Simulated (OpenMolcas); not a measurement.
# Pt⁵⁺ among point charges: CASSCF and CASPT2 levels and susceptibility, part 2 of 2

Aim: the splitting of the states of Pt⁵⁺ in the field of 6 point charges, its lowest levels with spin-orbit coupling and its magnetic susceptibility.

OpenMolcas 26.06; ANO-RCC-VDZP, DKH2, active space 5 electrons in 5 orbitals (5d), orbitals: per spin and parity. Surroundings: 6 point charges of -1.7 e arranged as a tetragonal octahedron (D4h), 2.21 Å from the ion, with the axial distance 2.166 Å. The steps go on from the part before.

**7. CASPT2: IPEA 0.25, imaginary shift 0.1 (closed shells correlated: 5s 5p)**

Contents of a.inp:

```
>>> COPY JOB001 $Project.JobIph
&CASPT2
Multistate=1 1
Frozen=14 16
IPEA=0.25
Imaginary=0.1
MaxIter=60
WThr=0.0 0.3 0.05
PrWF=0.5
NoMix
>>> COPY JOB002 $Project.JobIph
&CASPT2
Multistate=24 1 2 3 4 5 6 7 8 9 10 11 12 13 14 15 16 17 18 19 20 21 22
23 24
NoMult
Frozen=14 16
IPEA=0.25
Imaginary=0.1
MaxIter=60
WThr=0.0 0.3 0.05
PrWF=0.5
NoMix
>>> COPY JOB003 $Project.JobIph
&CASPT2
Multistate=75 1 2 3 4 5 6 7 8 9 10 11 12 13 14 15 16 17 18 19 20 21 22
23 24 25 26 27 28 29 30 31 32 33 34 35 36 37 38 39 40 41 42 43 44 45 46
47 48 49 50 51 52 53 54 55 56 57 58 59 60 61 62 63 64 65 66 67 68 69 70
71 72 73 74 75
NoMult
Frozen=14 16
IPEA=0.25
Imaginary=0.1
MaxIter=60
WThr=0.0 0.3 0.05
PrWF=0.5
NoMix
```

On the command line:

```console
OMP_NUM_THREADS=1 MOLCAS_MEM=1689 MOLCAS_PROJECT=a pymolcas a.inp > a.log
```

The program printed:

```text
Orbital specifications:
      -----------------------

      Symmetry species                           1   2
                                                ag  au
      Frozen orbitals                           14  16
      Inactive orbitals                          1   3
      Active orbitals                            5   0
      Secondary orbitals                         7  13
      Deleted orbitals                           0   0
      Number of basis functions                 27  32
Type of calculation                        SS-CASPT2
      Fock operator                              state-specific
      IPEA shift                                 0.25
      Real shift                                 0.00
      Imaginary shift                            0.10
      The input orbitals will be transformed to quasi-canonical
Reference energy:      -18402.6017932767
      E2 (Non-variational):      -0.1709713953
      Shift correction:          -0.0000652222
      E2 (Variational):          -0.1710366175
      Total energy:          -18402.7728298942
      Residual norm:              0.0000000266
      Reference weight:           0.96861
      Contributions to the CASPT2 correlation energy
      Active & Virtual Only:         -0.0366878432
      One Inactive Excited:          -0.0889386786
      Two Inactive Excited:          -0.0453448736
::    CASPT2 Root  1     Total energy: -18402.77282989
Orbital specifications:
      -----------------------

      Symmetry species                           1   2
                                                ag  au
      Frozen orbitals                           14  16
      Inactive orbitals                          1   3
      Active orbitals                            5   0
      Secondary orbitals                         7  13
      Deleted orbitals                           0   0
      Number of basis functions                 27  32
Type of calculation                        SS-CASPT2
      Fock operator                              state-specific
      IPEA shift                                 0.25
      Real shift                                 0.00
      Imaginary shift                            0.10
      The input orbitals will be transformed to quasi-canonical
Reference energy:      -18402.4745766483
      E2 (Non-variational):      -0.1787084584
      Shift correction:          -0.0000771342
      E2 (Variational):          -0.1787855926
      Total energy:          -18402.6533622409
      Residual norm:              0.0000006123
      Reference weight:           0.96669
      Contributions to the CASPT2 correlation energy
      Active & Virtual Only:         -0.0406893703
      One Inactive Excited:          -0.0909435233
      Two Inactive Excited:          -0.0470755649
Reference energy:      -18402.4745766483
      E2 (Non-variational):      -0.1787084449
      Shift correction:          -0.0000771340
      E2 (Variational):          -0.1787855789
      Total energy:          -18402.6533622272
      Residual norm:              0.0000006123
      Reference weight:           0.96669
      Contributions to the CASPT2 correlation energy
      Active & Virtual Only:         -0.0406893549
      One Inactive Excited:          -0.0909435225
      Two Inactive Excited:          -0.0470755676
::    CASPT2 Root  1     Total energy: -18402.65336224
::    CASPT2 Root  2     Total energy: -18402.65336223
::    CASPT2 Root  3     Total energy: -18402.65244152
::    CASPT2 Root  4     Total energy: -18402.64709674
::    CASPT2 Root  5     Total energy: -18402.64597288
::    CASPT2 Root  6     Total energy: -18402.64597288
::    CASPT2 Root  7     Total energy: -18402.64410130
::    CASPT2 Root  8     Total energy: -18402.64362789
::    CASPT2 Root  9     Total energy: -18402.64336310
::    CASPT2 Root 10     Total energy: -18402.62388083
::    CASPT2 Root 11     Total energy: -18402.62253794
::    CASPT2 Root 12     Total energy: -18402.62253794
::    CASPT2 Root 13     Total energy: -18402.61964571
::    CASPT2 Root 14     Total energy: -18402.61826547
::    CASPT2 Root 15     Total energy: -18402.61539364
::    CASPT2 Root 16     Total energy: -18402.61494064
::    CASPT2 Root 17     Total energy: -18402.61494065
::    CASPT2 Root 18     Total energy: -18402.56278849
::    CASPT2 Root 19     Total energy: -18402.56284886
::    CASPT2 Root 20     Total energy: -18402.56284886
::    CASPT2 Root 21     Total energy: -18402.56114297
::    CASPT2 Root 22     Total energy: -18402.55740878
::    CASPT2 Root 23     Total energy: -18402.55740878
::    CASPT2 Root 24     Total energy: -18402.55429039
Orbital specifications:
      -----------------------

      Symmetry species                           1   2
                                                ag  au
      Frozen orbitals                           14  16
      Inactive orbitals                          1   3
      Active orbitals                            5   0
      Secondary orbitals                         7  13
      Deleted orbitals                           0   0
      Number of basis functions                 27  32
Type of calculation                        SS-CASPT2
      Fock operator                              state-specific
      IPEA shift                                 0.25
      Real shift                                 0.00
      Imaginary shift                            0.10
      The input orbitals will be transformed to quasi-canonical
Reference energy:      -18402.4194686431
      E2 (Non-variational):      -0.1793507416
      Shift correction:          -0.0000713816
      E2 (Variational):          -0.1794221232
      Total energy:          -18402.5988907663
      Residual norm:              0.0000002580
      Reference weight:           0.96695
      Contributions to the CASPT2 correlation energy
      Active & Virtual Only:         -0.0395395452
      One Inactive Excited:          -0.0953594191
      Two Inactive Excited:          -0.0444517773
Reference energy:      -18402.4194686431
      E2 (Non-variational):      -0.1793507480
      Shift correction:          -0.0000713817
      E2 (Variational):          -0.1794221297
      Total energy:          -18402.5988907728
      Residual norm:              0.0000002580
      Reference weight:           0.96695
      Contributions to the CASPT2 correlation energy
      Active & Virtual Only:         -0.0395395508
      One Inactive Excited:          -0.0953594199
      Two Inactive Excited:          -0.0444517773
::    CASPT2 Root  1     Total energy: -18402.59889077
::    CASPT2 Root  2     Total energy: -18402.59889077
::    CASPT2 Root  3     Total energy: -18402.59812996
::    CASPT2 Root  4     Total energy: -18402.59308067
::    CASPT2 Root  5     Total energy: -18402.59102572
::    CASPT2 Root  6     Total energy: -18402.59102572
::    CASPT2 Root  7     Total energy: -18402.59061820
::    CASPT2 Root  8     Total energy: -18402.58985586
::    CASPT2 Root  9     Total energy: -18402.58985586
::    CASPT2 Root 10     Total energy: -18402.58973097
::    CASPT2 Root 11     Total energy: -18402.58669481
::    CASPT2 Root 12     Total energy: -18402.58647686
::    CASPT2 Root 13     Total energy: -18402.58389797
::    CASPT2 Root 14     Total energy: -18402.57804088
::    CASPT2 Root 15     Total energy: -18402.57804088
::    CASPT2 Root 16     Total energy: -18402.57770017
::    CASPT2 Root 17     Total energy: -18402.57345211
::    CASPT2 Root 18     Total energy: -18402.57340278
::    CASPT2 Root 19     Total energy: -18402.56685685
::    CASPT2 Root 20     Total energy: -18402.56521030
::    CASPT2 Root 21     Total energy: -18402.56521030
::    CASPT2 Root 22     Total energy: -18402.55927358
::    CASPT2 Root 23     Total energy: -18402.55765964
::    CASPT2 Root 24     Total energy: -18402.55765964
::    CASPT2 Root 25     Total energy: -18402.55506599
::    CASPT2 Root 26     Total energy: -18402.55012573
::    CASPT2 Root 27     Total energy: -18402.54975724
::    CASPT2 Root 28     Total energy: -18402.54810914
::    CASPT2 Root 29     Total energy: -18402.54810914
::    CASPT2 Root 30     Total energy: -18402.54776766
```

This run took 6.5 s in all on 1 thread of Arm Neoverse V2, shared host.

SS-CASPT2: lowest energy less the reference's lowest, -0.1710 hartree; reference weights 0.960 to 0.969.

States without spin-orbit coupling:

```
state  degeneracy  E (cm-1)  free-ion L (%)
  6A1           1         0         S (100)
   4E           2     26220          G (78)
  4A2           1     26422          G (79)
  4B2           1     27595          G (97)
   4E           2     27842          G (98)
  4B1           1     28253         G (100)
  4A1           1     28357         G (100)
  4A1           1     28415         G (100)
  4B2           1     32691          D (94)
   4E           2     32985          D (86)
  4B1           1     33620         D (100)
  4A1           1     33923         D (100)
  4A2           1     34553          P (80)
   4E           2     34653          P (72)
   2E           2     38175          I (69)
  2B2           1     38342          I (71)
  2B1           1     39450          I (84)
   2E           2     39901          I (87)
  2A2           1     39991          I (88)
   2E           2     40158          I (89)
  2B2           1     40186          I (90)
  2A1           1     40852          I (96)
  2B1           1     40900          I (96)
  2A1           1     41466         I (100)
```

With spin-orbit coupling:

| E (cm-1) | Degeneracy | Label | 2S+1 | g |
| --- | --- | --- | --- | --- |
| 0 | 2 | E3/2 | 6 | 0.52 4.02 4.02 |
| 100 | 2 | E3/2 | 6 | 4.04 4.04 4.34 |
| 180 | 2 | E1/2 | 6 | 1.92 5.73 5.73 |
| 17530 | 2 | E3/2 | 4 | 1.72 2.02 2.02 |
| 19700 | 2 | E3/2 | 4 | 2.21 2.21 3.53 |
| 20230 | 2 | E1/2 | 4 | 1.56 3.08 3.08 |
| 26250 | 2 | E1/2 | 4 | 1.09 1.09 3.37 |
| 26350 | 2 | E3/2 | 4 | 1.10 1.10 3.91 |
| 26520 | 2 | E3/2 | 4 | 0.79 0.79 3.80 |
| 26620 | 2 | E1/2 | 4 | 1.59 1.59 3.70 |
| 26730 | 2 | E3/2 | 4 | 1.48 2.56 2.56 |
| 27120 | 2 | E1/2 | 4 | 1.25 4.09 4.09 |
| 28400 | 2 | E3/2 | 4 | 2.18 2.18 2.52 |
| 28540 | 2 | E3/2 | 4 | 2.84 2.84 5.15 |
| 28580 | 2 | E1/2 | 4 | 1.70 1.70 4.17 |
| 29060 | 2 | E1/2 | 4 | 0.65 0.65 7.95 |
| 29190 | 2 | E1/2 | 4 | 0.89 0.89 4.91 |
| 29300 | 2 | E3/2 | 4 | 0.62 0.62 1.67 |
| 29640 | 2 | E3/2 | 4 | 0.61 0.61 4.11 |
| 29870 | 2 | E1/2 | 4 | 2.21 2.21 2.57 |
| 30030 | 2 | E1/2 | 4 | 1.47 1.74 1.74 |
| 30300 | 2 | E3/2 | 4 | 1.91 2.53 2.53 |
| 30450 | 2 | E1/2 | 4 | 0.22 0.22 3.36 |
| 30760 | 2 | E1/2 | 4 | 1.70 1.70 5.92 |

Powder χT (cm³ K/mol): 1.09 at 2 K, 1.18 at 5 K, 1.35 at 10 K, 1.67 at 20 K, 2.56 at 50 K, 3.36 at 100 K, 3.65 at 150 K, 3.78 at 200 K, 3.84 at 250 K, 3.88 at 300 K.

**8. The methods side by side**

A. CASSCF
B. SS-CASPT2, IPEA 0.25, imaginary shift 0.1 (closed shells correlated: 5s 5p)

```
method  ground state  first gap with spin-orbit (cm-1)  χT at 300 K
     A           6A1                              90.9         3.98
     B           6A1                             102.2         3.88
```

**9. What came out**

What follows sums up all 2 parts.

```
                 quantity                                                                        value
                   method  SS-CASPT2, IPEA 0.25, imaginary shift 0.1 (closed shells correlated: 5s 5p)
   spin-free ground state                                              6A1, 1-fold in its orbital part
             lowest level                                            2-fold E3/2, g = 0.52, 4.02, 4.02
               next level                                                                   102.2 cm⁻¹
              χT at 300 K                                                               3.88 cm³ K/mol
effective moment at 300 K                                                                      5.57 μB
```

Cost by method:

```csv
method,time of its own steps,time with the reference
A. CASSCF,22 s,22 s
"B. SS-CASPT2, IPEA 0.25, imaginary shift 0.1, +5s 5p",6.5 s,29 s
```

Times are of one thread on a shared host.

**Reading.** The spin-free ground state (6A1) comes to 100 % from free-ion S terms and keeps the highest spin of the shell. χT at 300 K is 3.88, against 4.39 cm³ K/mol for the spin alone, so spin-orbit coupling lowers it. An active space of the d shell alone favours high spin; real ions in strong fields can be low spin. The field of point charges can differ much from that of real complexes. With metal d orbitals alone active, the gaps between spin states are rough; where two lie within a few thousand cm-1, their order is open. Point charges carry no covalency, so the field is a model and not that of real ligands.
